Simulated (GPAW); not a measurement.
Runs of GPAW 26.7.0 on As2Se. It takes space group I4_1/amd (No. 141, tetragonal). Conventional cell: a = 7.059 Å, b = 7.059 Å, c = 5.307 Å, α = 90.00°, β = 90.00°, γ = 90.00°. Se (site symmetry -4m2) is surrounded by 4 As at 2.66 Å. Around As (site symmetry 2/m) lie 2 Se at 2.66 Å and 4 As at 2.83 Å. The cell comes from a database or a generator and needn't be the stable form of this composition.

```tsv
level	gap on the mesh (eV)	pressure (GPa)	relaxed volume (Å³/atom)
PBEsol+D4	none	-0.1	20.58
PBEsol	none	0.0	21.08
PBEsol+D3	none	0.0	(a)
PBEsol+D3(BJ)	none	0.0	(b)
PBEsol+D3(BJ)+ATM	none	-0.1	20.39
```

Alike in all rows: task relaxation of cell and atoms; potentials or basis PAW data sets generated in the run's folder for this functional, pw; no spin polarisation; cell relaxed; k mesh 5 × 5 × 5; cutoff (eV) 600; smearing fermi-dirac 0.05 eV.

Q: Fill in the values left out.

A: (a) 20.73; (b) 20.28.

Caveats: the real-space grid changes only in steps as the cell moves; pairwise dispersion overbinds metals, which lowers pressure and volume (some runs).

A k mesh can miss the band edges, and the runs leave out spin-orbit coupling on As, Se.

A gap of «none» marks a metal or a gap under the smearing width.

Time and hardware: 5 timed runs behind this (inputs of 6 atoms) took 2.3 to 4.7 min of wall time each (median 2.5 min), on one thread of Intel Xeon 6975P-C (Granite Rapids). Among them: PBEsol+D3(BJ) cell relaxation, 2.3 min; PBEsol+D4 cell relaxation, 4.7 min. Each time covers all that its run computed. The hosts were shared, so the times are rough.
